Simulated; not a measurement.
# AlFe (Pm-3m): equation of state

How stiff is AlFe (Pm-3m)? Energies and pressures are computed at volumes on both sides of the relaxed cell and fitted.

Program: an electronic-structure code. Level of theory: DFT PBE, scalar-relativistic, plane waves, PAW. These are calculated values, not measurements.

Spin polarisation is switched off on purpose.

### 1 The structure to begin with

It takes space group Pm-3m (No. 221, cubic). Conventional cell: a = 2.869 Å, b = 2.869 Å, c = 2.869 Å, α = 90.00°, β = 90.00°, γ = 90.00°. Around Al (site symmetry m-3m) lie 8 Fe at 2.48 Å. Around Fe (site symmetry m-3m) lie 8 Al at 2.48 Å.

Coordinates:

```cif
data_structure
_symmetry_space_group_name_H-M 'P 1'
_symmetry_Int_Tables_number 1
_cell_length_a 2.8688
_cell_length_b 2.8688
_cell_length_c 2.8688
_cell_angle_alpha 90.000
_cell_angle_beta 90.000
_cell_angle_gamma 90.000
_cell_volume 23.61
loop_
_atom_site_label
_atom_site_type_symbol
_atom_site_fract_x
_atom_site_fract_y
_atom_site_fract_z
_atom_site_occupancy
Al1 Al 0.00000 0.00000 0.00000 1
Fe1 Fe 0.50000 0.50000 0.50000 1
```

An earlier run at PBE left this cell at 11.806 Å³/atom and 0.00 GPa (16×16×16 mesh).

Volume factors to run: 0.980, 1.020, 0.960, 1.040.

### 2 Scaling the volume by 0.980

input.yaml

```yaml
crystal:
  lattice:
    - [2.8495927234, 0.0, 0.0]
    - [0.0, 2.8495927234, 0.0]
    - [0.0, 0.0, 2.8495927234]
  atoms:
    - { symbol: Al, position: [0.0, 0.0, 0.0] }
    - { symbol: Fe, position: [0.5, 0.5, 0.5] }
basis:
  ecutwfc: 420
  ecutrho_ratio: 4
kpoints:
  mp_grid: { grid: [16, 16, 16] }
hamiltonian:
  xc: pbe
scf:
  occupations: { method: gaussian, width: 0.05 }
output:
  forces: true
  stress: true
  eigenvalues: true
```

Run with:

```sh
> dft run input.yaml --threads 1 --pin off --max-ram 2560MiB --backend cpu --events-out ev --progress --plain --runs-dir out
```

The log of the run, shortened:

```text
Warning: RAYON_NUM_THREADS=1 ignored (pool sized by the plan → 1); use --threads N
[...]
Pseudopotentials: kind: paw
Pseudopotential: Al, paw, valence charge 3, recommended cutoff 420 eV (normal), Al.paw
Pseudopotential: Fe, paw, valence charge 16, recommended cutoff 420 eV (normal), Fe.paw
Functional definition: PBE
[...]
Crystal: 2 atoms, lattice volume = 23.139 Å³
Basis set: ecut = 420 eV, 461 PW (Γ), exchange–correlation on 40×40×40 points (8 copies of the dense FFT grid, shifted against one another)
Bands: 14, of which v1, the nominal top of the filled ones, is band 10 counted from 1 (9 counted from 0)
Symmetry: 48 space group operations
Space group: Pm-3m (ITA 221), of the structure as read, at distance tolerance 2.8e-5 Å
k-points: 165 of 4096
[...]
SCF iter   1: F=—  HF=-5018.582067 eV  |F-HF|=—  |Δ(HF+E_count)|=         —  Δρ=4.12e-3  dr2=2.89e-3  ethr=1.77e-3  ⟨swp⟩=4.6  Hψ=10790  notcnv=0
[...]
SCF iter   6: F=-5018.581812 eV  HF=-5018.581812 eV  |F-HF|=8.02e-10  |Δ(HF+E_count)|=   1.49e-9  Δρ=2.36e-6  dr2=9.26e-10  ethr=7.28e-11  ⟨swp⟩=2.5  Hψ=7122  notcnv=0
[...]
SCF converged after 6 iterations
Free energy (F): -5018.581812 eV
[...]
E sigma→0 (E₀):  -5018.580085 eV
Entropy (-TS):   -0.003454 eV (-1.727 meV/atom)
Fermi energy:    14.372882 eV
[...]
--- Forces (eV/Å), atoms counted from 1 ---
  atom   1  Al    -0.00000000    -0.00000000    -0.00000000
  atom   2  Fe     0.00000000    -0.00000000    -0.00000000
[...]
--- Stress (GPa, compression-positive) ---
        3.805019      -0.000000       0.000000
       -0.000000       3.805019       0.000000
       -0.000000       0.000000       3.805019
  P = ⅓ Tr σ = 3.8050 GPa (38.050 kbar)
--- Band table (eV; the first three rows and the last of 165) ---
  k-point 0: bands = ["-71.7778", "-37.8469", "-37.8469", "-37.8469", "3.9163", "12.0770", "12.0770", "14.5473", "14.5473", "14.5473", "20.9930", "20.9930", "20.9930", "23.9581"]
[...]
```

Wall time 1.6 s (1 thread of Intel Xeon 6975P-C (Granite Rapids), shared host); peak memory 0.39 GiB.

This gives: volume 11.570 Å³/atom, pressure 3.81 GPa, a metal on this mesh.

### 3 At 1.020 of the relaxed volume

input.yaml, as its differences from that of step 2:

```diff
@@ -2,5 +2,5 @@
   lattice:
-    - [2.8495927234, 0.0, 0.0]
-    - [0.0, 2.8495927234, 0.0]
-    - [0.0, 0.0, 2.8495927234]
+    - [2.8878468549, 0.0, 0.0]
+    - [0.0, 2.8878468549, 0.0]
+    - [0.0, 0.0, 2.8878468549]
   atoms:
```

Run with:

```sh
> dft run input.yaml --threads 1 --pin off --max-ram 2560MiB --backend cpu --events-out ev --progress --plain --runs-dir out
```

The log of the run, shortened:

```text
Warning: RAYON_NUM_THREADS=1 ignored (pool sized by the plan → 1); use --threads N
[...]
[... 4 set-up lines as earlier in the session ...]
[...]
Crystal: 2 atoms, lattice volume = 24.084 Å³
Basis set: ecut = 420 eV, 461 PW (Γ), exchange–correlation on 40×40×40 points (8 copies of the dense FFT grid, shifted against one another)
Bands: 14, of which v1, the nominal top of the filled ones, is band 10 counted from 1 (9 counted from 0)
[... 1 set-up line as earlier in the session ...]
Space group: Pm-3m (ITA 221), of the structure as read, at distance tolerance 2.9e-5 Å
k-points: 165 of 4096
[...]
SCF iter   1: F=—  HF=-5018.582281 eV  |F-HF|=—  |Δ(HF+E_count)|=         —  Δρ=3.27e-3  dr2=1.80e-3  ethr=1.77e-3  ⟨swp⟩=4.5  Hψ=10780  notcnv=0
[...]
SCF iter   6: F=-5018.582203 eV  HF=-5018.582203 eV  |F-HF|=3.04e-9  |Δ(HF+E_count)|=  9.73e-11  Δρ=4.27e-6  dr2=3.21e-9  ethr=5.89e-11  ⟨swp⟩=2.6  Hψ=7063  notcnv=0
[...]
SCF converged after 6 iterations
Free energy (F): -5018.582203 eV
[...]
E sigma→0 (E₀):  -5018.580385 eV
Entropy (-TS):   -0.003635 eV (-1.818 meV/atom)
Fermi energy:    13.715833 eV
[...]
--- Forces (eV/Å), atoms counted from 1 ---
  atom   1  Al    -0.00000000     0.00000000     0.00000000
  atom   2  Fe     0.00000000    -0.00000000    -0.00000000
[...]
--- Stress (GPa, compression-positive) ---
       -3.419980      -0.000000       0.000000
       -0.000000      -3.419980       0.000000
        0.000000       0.000000      -3.419980
  P = ⅓ Tr σ = -3.4200 GPa (-34.200 kbar)
--- Band table (eV; the first three rows and the last of 165) ---
  k-point 0: bands = ["-72.4352", "-38.5050", "-38.5050", "-38.5050", "3.4826", "11.5568", "11.5568", "13.8788", "13.8788", "13.8788", "20.0924", "20.0924", "20.0924", "23.0884"]
[...]
```

Run time: 1.5 s. Hardware: 1 thread of Intel Xeon 6975P-C (Granite Rapids), shared host; peak memory 0.39 GiB.

Read off: volume 12.042 Å³/atom, pressure -3.42 GPa, a metal on this mesh.

### 4 Volume × 0.960

input.yaml, as its differences from that of step 3:

```diff
@@ -2,5 +2,5 @@
   lattice:
-    - [2.8878468549, 0.0, 0.0]
-    - [0.0, 2.8878468549, 0.0]
-    - [0.0, 0.0, 2.8878468549]
+    - [2.8300743525, 0.0, 0.0]
+    - [0.0, 2.8300743525, 0.0]
+    - [0.0, 0.0, 2.8300743525]
   atoms:
```

Run with:

```sh
> dft run input.yaml --threads 1 --pin off --max-ram 2560MiB --backend cpu --events-out ev --progress --plain --runs-dir out
```

The log of the run, shortened:

```text
Warning: RAYON_NUM_THREADS=1 ignored (pool sized by the plan → 1); use --threads N
[...]
[... 4 set-up lines as earlier in the session ...]
[...]
Crystal: 2 atoms, lattice volume = 22.667 Å³
Basis set: ecut = 420 eV, 461 PW (Γ), exchange–correlation on 40×40×40 points (8 copies of the dense FFT grid, shifted against one another)
Bands: 14, of which v1, the nominal top of the filled ones, is band 10 counted from 1 (9 counted from 0)
[... 2 set-up lines as earlier in the session ...]
k-points: 165 of 4096
[...]
SCF iter   1: F=—  HF=-5018.564883 eV  |F-HF|=—  |Δ(HF+E_count)|=         —  Δρ=4.66e-3  dr2=3.71e-3  ethr=1.77e-3  ⟨swp⟩=4.7  Hψ=10836  notcnv=0
[...]
SCF iter   6: F=-5018.564489 eV  HF=-5018.564489 eV  |F-HF|=4.47e-10  |Δ(HF+E_count)|=   1.86e-9  Δρ=1.94e-6  dr2=5.70e-10  ethr=8.12e-11  ⟨swp⟩=2.6  Hψ=7200  notcnv=0
[...]
SCF converged after 6 iterations
Free energy (F): -5018.564489 eV
[...]
E sigma→0 (E₀):  -5018.562805 eV
Entropy (-TS):   -0.003369 eV (-1.684 meV/atom)
Fermi energy:    14.720782 eV
[...]
--- Forces (eV/Å), atoms counted from 1 ---
  atom   1  Al    -0.00000000    -0.00000000    -0.00000000
  atom   2  Fe     0.00000000     0.00000000    -0.00000000
[...]
--- Stress (GPa, compression-positive) ---
        8.024161       0.000000       0.000000
        0.000000       8.024161       0.000000
        0.000000       0.000000       8.024161
  P = ⅓ Tr σ = 8.0242 GPa (80.242 kbar)
--- Band table (eV; the first three rows and the last of 165) ---
  k-point 0: bands = ["-71.4297", "-37.4985", "-37.4985", "-37.4985", "4.1483", "12.3512", "12.3512", "14.9013", "14.9013", "14.9013", "21.4706", "21.4706", "21.4706", "24.4180"]
[...]
```

Wall time 1.5 s (1 thread of Intel Xeon 6975P-C (Granite Rapids), shared host); peak memory 0.36 GiB.

In short: volume 11.333 Å³/atom, pressure 8.02 GPa, metallic.

### 5 Scaling the volume by 1.040

input.yaml, as its differences from that of step 4:

```diff
@@ -2,5 +2,5 @@
   lattice:
-    - [2.8300743525, 0.0, 0.0]
-    - [0.0, 2.8300743525, 0.0]
-    - [0.0, 0.0, 2.8300743525]
+    - [2.9065996327, 0.0, 0.0]
+    - [0.0, 2.9065996327, 0.0]
+    - [0.0, 0.0, 2.9065996327]
   atoms:
```

Run with:

```sh
> dft run input.yaml --threads 1 --pin off --max-ram 2560MiB --backend cpu --events-out ev --progress --plain --runs-dir out
```

The log of the run, shortened:

```text
Warning: RAYON_NUM_THREADS=1 ignored (pool sized by the plan → 1); use --threads N
[...]
[... 4 set-up lines as earlier in the session ...]
[...]
Crystal: 2 atoms, lattice volume = 24.556 Å³
Basis set: ecut = 420 eV, 461 PW (Γ), exchange–correlation on 40×40×40 points (8 copies of the dense FFT grid, shifted against one another)
Bands: 14, of which v1, the nominal top of the filled ones, is band 10 counted from 1 (9 counted from 0)
[... 2 set-up lines as earlier in the session ...]
k-points: 165 of 4096
[...]
SCF iter   1: F=—  HF=-5018.567543 eV  |F-HF|=—  |Δ(HF+E_count)|=         —  Δρ=3.02e-3  dr2=1.51e-3  ethr=1.77e-3  ⟨swp⟩=4.4  Hψ=10771  notcnv=0
[...]
SCF iter   6: F=-5018.567491 eV  HF=-5018.567491 eV  |F-HF|=7.97e-10  |Δ(HF+E_count)|=   1.67e-9  Δρ=2.26e-6  dr2=1.02e-9  ethr=8.50e-12  ⟨swp⟩=2.3  Hψ=6870  notcnv=0
[...]
SCF converged after 6 iterations
Free energy (F): -5018.567491 eV
[...]
E sigma→0 (E₀):  -5018.565625 eV
Entropy (-TS):   -0.003732 eV (-1.866 meV/atom)
Fermi energy:    13.405204 eV
[...]
--- Forces (eV/Å), atoms counted from 1 ---
  atom   1  Al    -0.00000000     0.00000000     0.00000000
  atom   2  Fe     0.00000000    -0.00000000    -0.00000000
[...]
--- Stress (GPa, compression-positive) ---
       -6.504770       0.000000       0.000000
        0.000000      -6.504770       0.000000
       -0.000000       0.000000      -6.504770
  P = ⅓ Tr σ = -6.5048 GPa (-65.048 kbar)
--- Band table (eV; the first three rows and the last of 165) ---
  k-point 0: bands = ["-72.7461", "-38.8161", "-38.8161", "-38.8161", "3.2796", "11.3099", "11.3099", "13.5627", "13.5627", "13.5627", "19.6672", "19.6672", "19.6672", "22.6769"]
[...]
```

Run time: 1.6 s. Hardware: 1 thread of Intel Xeon 6975P-C (Granite Rapids), shared host; peak memory 0.39 GiB.

Read off: volume 12.278 Å³/atom, pressure -6.50 GPa, a metal on this mesh.

### 6 The fit

Energies have the smearing extrapolated to zero and count from the lowest point.

```
volume (Å³/atom)  energy (meV/atom)  pressure (GPa)  gap (eV)
          11.333              11.38            8.02     metal
          11.570               2.74            3.81     metal
          11.806               0.00            0.00     metal
          12.042               2.59           -3.42     metal
          12.278               9.97           -6.50     metal
```

volume (Å³/atom), energy (meV/atom) and a bar:
```
    11.33       11.4 ##############################
    11.57        2.7 #######
    11.81        0.0 
    12.04        2.6 #######
    12.28       10.0 ##########################
```

### 7 Results

```
          quantity           value
                V0  11.805 Å³/atom
                B0         180 GPa
               B0′             4.2
scatter of the fit  0.000 meV/atom
```

**Reading.** A third-order Birch–Murnaghan fit puts the minimum at 11.80 Å³/atom with a bulk modulus of 180 GPa. One per cent of compression takes about 1.8 GPa. These are values at 0 K without zero-point motion. Spin polarisation wasn't allowed in this run.
